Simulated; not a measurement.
# BaTiO3: a test of stability by relaxation

Aim: for BaTiO3, disturb the structure and relax it again and break the symmetry and see whether a relaxation comes back.

Method: DFT PBE, scalar-relativistic, plane waves, PAW.

## (1) The system as given

Symmetry: P4mm, No. 99, tetragonal system. The conventional cell has a = 3.985 Å, b = 3.985 Å, c = 4.202 Å, α = 90.00°, β = 90.00°, γ = 90.00°. Around Ba (site symmetry 4mm) lie 12 O at 2.80 to 2.99 Å. Ti (site symmetry 4mm) has 5 O at 1.81 to 2.00 Å as nearest neighbours. O (site symmetry 4mm) is surrounded by 1 Ti at 1.81 Å. O (site symmetry 2mm) is surrounded by 2 Ti at 2.00 Å and 2 Ba at 2.80 Å.

Coordinates:

```
CELL_PARAMETERS angstrom
3.98535 0.00000 0.00000
0.00000 3.98535 0.00000
0.00000 0.00000 4.20181
ATOMIC_POSITIONS crystal
Ba 0.00000 0.00000 0.98632
Ti 0.50000 0.50000 0.46908
O 0.50000 0.50000 0.03785
O 0.50000 0.00000 0.51738
O 0.00000 0.50000 0.51738
```

This cell was relaxed beforehand with the same method: volume 13.35 Å³/atom, gap on the mesh 1.84 eV.

## (2) Zero of energy

Reference values: F = -10159.6189 eV; pressure 0.00 GPa; largest force 0.001 eV/Å; gap on the mesh 1.84 eV. It was computed beforehand with the settings of the runs below.

## (3) The disturbance

All atoms moved at random, sigma 0.15 Å a component. Displacements in the unstrained cell, with the mean shift removed:

| atom | ux (Å) | uy (Å) | uz (Å) |
| --- | --- | --- | --- |
| Ba1 | 0.064 | 0.045 | -0.071 |
| Ti2 | -0.132 | 0.131 | 0.093 |
| O3 | -0.003 | 0.001 | 0.011 |
| O4 | 0.106 | -0.018 | 0.112 |
| O5 | -0.034 | -0.159 | -0.145 |

## (4) Single point of the disturbed structure

input.yaml

```yaml
crystal:
  lattice:
    - [3.9853536568, 0.0, 0.0]
    - [0.0, 3.9853536568, 0.0]
    - [0.0, 0.0, 4.2018072328]
  atoms:
    - { symbol: Ba, position: [0.0159532493, 0.0113726528, 0.9695169683] }
    - { symbol: Ti, position: [0.4669206082, 0.5328051803, 0.4911769924] }
    - { symbol: O, position: [0.4991361352, 0.5001896337, 0.0403711355] }
    - { symbol: O, position: [0.5265222225, -0.0045164896, 0.543969038] }
    - { symbol: O, position: [-0.0085322152, 0.4601490227, 0.4829658659] }
basis:
  ecutwfc: 420
kpoints:
  mp_grid: { grid: [6, 6, 6] }
hamiltonian:
  xc: pbe
scf:
  occupations: { method: gaussian, width: 0.05 }
output:
  forces: true
  stress: true
  eigenvalues: true
```

Run with:

```bash
$ dft run input.yaml --threads 1 --pin off --max-ram 2560MiB --backend cpu --events-out ev --progress --plain --runs-dir out
```

Standard output (excerpt; [...] marks lines left out):

```text
Warning: RAYON_NUM_THREADS=1 ignored (pool sized by the plan → 1); use --threads N
[...]
Pseudopotentials: kind: paw
Pseudopotential: Ba, paw, valence charge 10, recommended cutoff 420 eV (normal), Ba.paw
Pseudopotential: Ti, paw, valence charge 12, recommended cutoff 420 eV (normal), Ti.paw
Pseudopotential: O, paw, valence charge 6, recommended cutoff 420 eV (normal), O.paw
Functional definition: PBE
[...]
Crystal: 5 atoms, lattice volume = 66.737 Å³
Basis set: ecut = 420 eV, 1303 PW (Γ), exchange–correlation on 54×54×60 points (8 copies of the dense FFT grid, shifted against one another)
Bands: 25, of which v1, the nominal top of the filled ones, is band 20 counted from 1 (19 counted from 0)
Symmetry: 1 space group operations
[...]
SCF converged after 6 iterations
Free energy (F): -10159.234649 eV
[...]
E sigma→0 (E₀):  -10159.234649 eV
Fermi energy:    10.859159 eV
[...]
--- Forces (eV/Å), atoms counted from 1 ---
  atom   1  Ba    -0.68286046     0.10193707     0.85507850
  atom   2  Ti     0.76020411    -0.64660134    -1.27278785
  atom   3  O     -0.25329604     0.28559092    -0.03707131
  atom   4  O     -0.90553643    -0.70782951    -0.34429297
  atom   5  O      1.08149594     0.96688545     0.79908113
[...]
--- Stress (GPa, compression-positive) ---
        1.604252      -1.214217      -0.302747
       -1.214216       1.370618      -1.723347
       -0.302748      -1.723346      -2.311826
  P = ⅓ Tr σ = 0.2210 GPa (2.210 kbar)
--- Band table (eV; the first three rows and the last of 112) ---
[... band rows left out ...]
[...]
```

Wall time 15 s (1 thread of Intel Xeon Platinum 8488C (Sapphire Rapids), shared host); peak memory 0.45 GiB.

## (5) A further run, with the input changed

Edit input.yaml of step 4 so:

```diff
@@ -14,3 +14,3 @@
 kpoints:
-  mp_grid: { grid: [6, 6, 6] }
+  mp_grid: { grid: [1, 1, 1] }
 hamiltonian:
@@ -19,5 +19,6 @@
   occupations: { method: gaussian, width: 0.05 }
+  max_iter: 60
 output:
   forces: true
+  eigenvalues: true
   stress: true
-  eigenvalues: true
```

Run with:

```bash
$ dft run input.yaml --threads 1 --pin off --max-ram 2560MiB --backend cpu --events-out ev --progress --plain --runs-dir out
```

Standard output (excerpt; [...] marks lines left out):

```text
Warning: RAYON_NUM_THREADS=1 ignored (pool sized by the plan → 1); use --threads N
[...]
[... 5 set-up lines as earlier in the session ...]
[...]
Crystal: 5 atoms, lattice volume = 66.737 Å³
[...]
  atom   1  Ba    -0.13072144     1.64536337    -2.24205410
  atom   2  Ti    -8.99341268    10.77526458   -11.39947685
  atom   3  O      1.72263243    -1.26935189     6.50718210
  atom   4  O      2.33292917    -5.29917090     5.99047211
  atom   5  O      5.06857565    -5.85219477     1.14372419
[...]
--- Stress (GPa, compression-positive) ---
       30.661607      -6.584970      -0.743528
       -6.584969      34.090321      -4.870486
       -0.743525      -4.870490      24.072806
  P = ⅓ Tr σ = 29.6082 GPa (296.082 kbar)
--- Band table (eV) ---
[... band rows left out ...]
```

Run time: 0.75 s. Hardware: 1 thread of Intel Xeon Platinum 8488C (Sapphire Rapids), shared host; peak memory 0.32 GiB.

## (6) Can this result be trusted?

This run ends as converged. It gives a pressure of 30 GPa and a largest force of 18.1 eV/Å, far from the sound run.

In the input, kpoints.mp_grid.grid is [1, 1, 1]. One k-point can't sample the Brillouin zone of so small a cell.

The way back: set kpoints.mp_grid.grid to [6, 6, 6].

| run | ending | energy change | pressure (GPa) | gap (eV) | force (eV/Å) | cycles | time |
| --- | --- | --- | --- | --- | --- | --- | --- |
| step 4 | converged | 0 | 0.2 | 2.30 | 1.66 | 6 | 15 s |
| altered | converged | +2.06 eV/atom | 29.6 | 2.06 | 18.08 | 8 | 0.75 s |

Changing the k-point mesh moves the energy by +2.06 eV/atom, and the pressure goes from 0.2 to 29.6 GPa, the gap on the mesh goes from 2.30 to 2.06 eV and the largest force goes from 1.66 to 18.08 eV/Å. The energy is not variational in the mesh, so the sign tells nothing. A gap read on a mesh depends on which points the mesh holds, and a coarse mesh shifts the density too. Cost: 8 SCF cycles against 6, 0.75 s against 15 s.

(Part 1 of 3 ends here.)
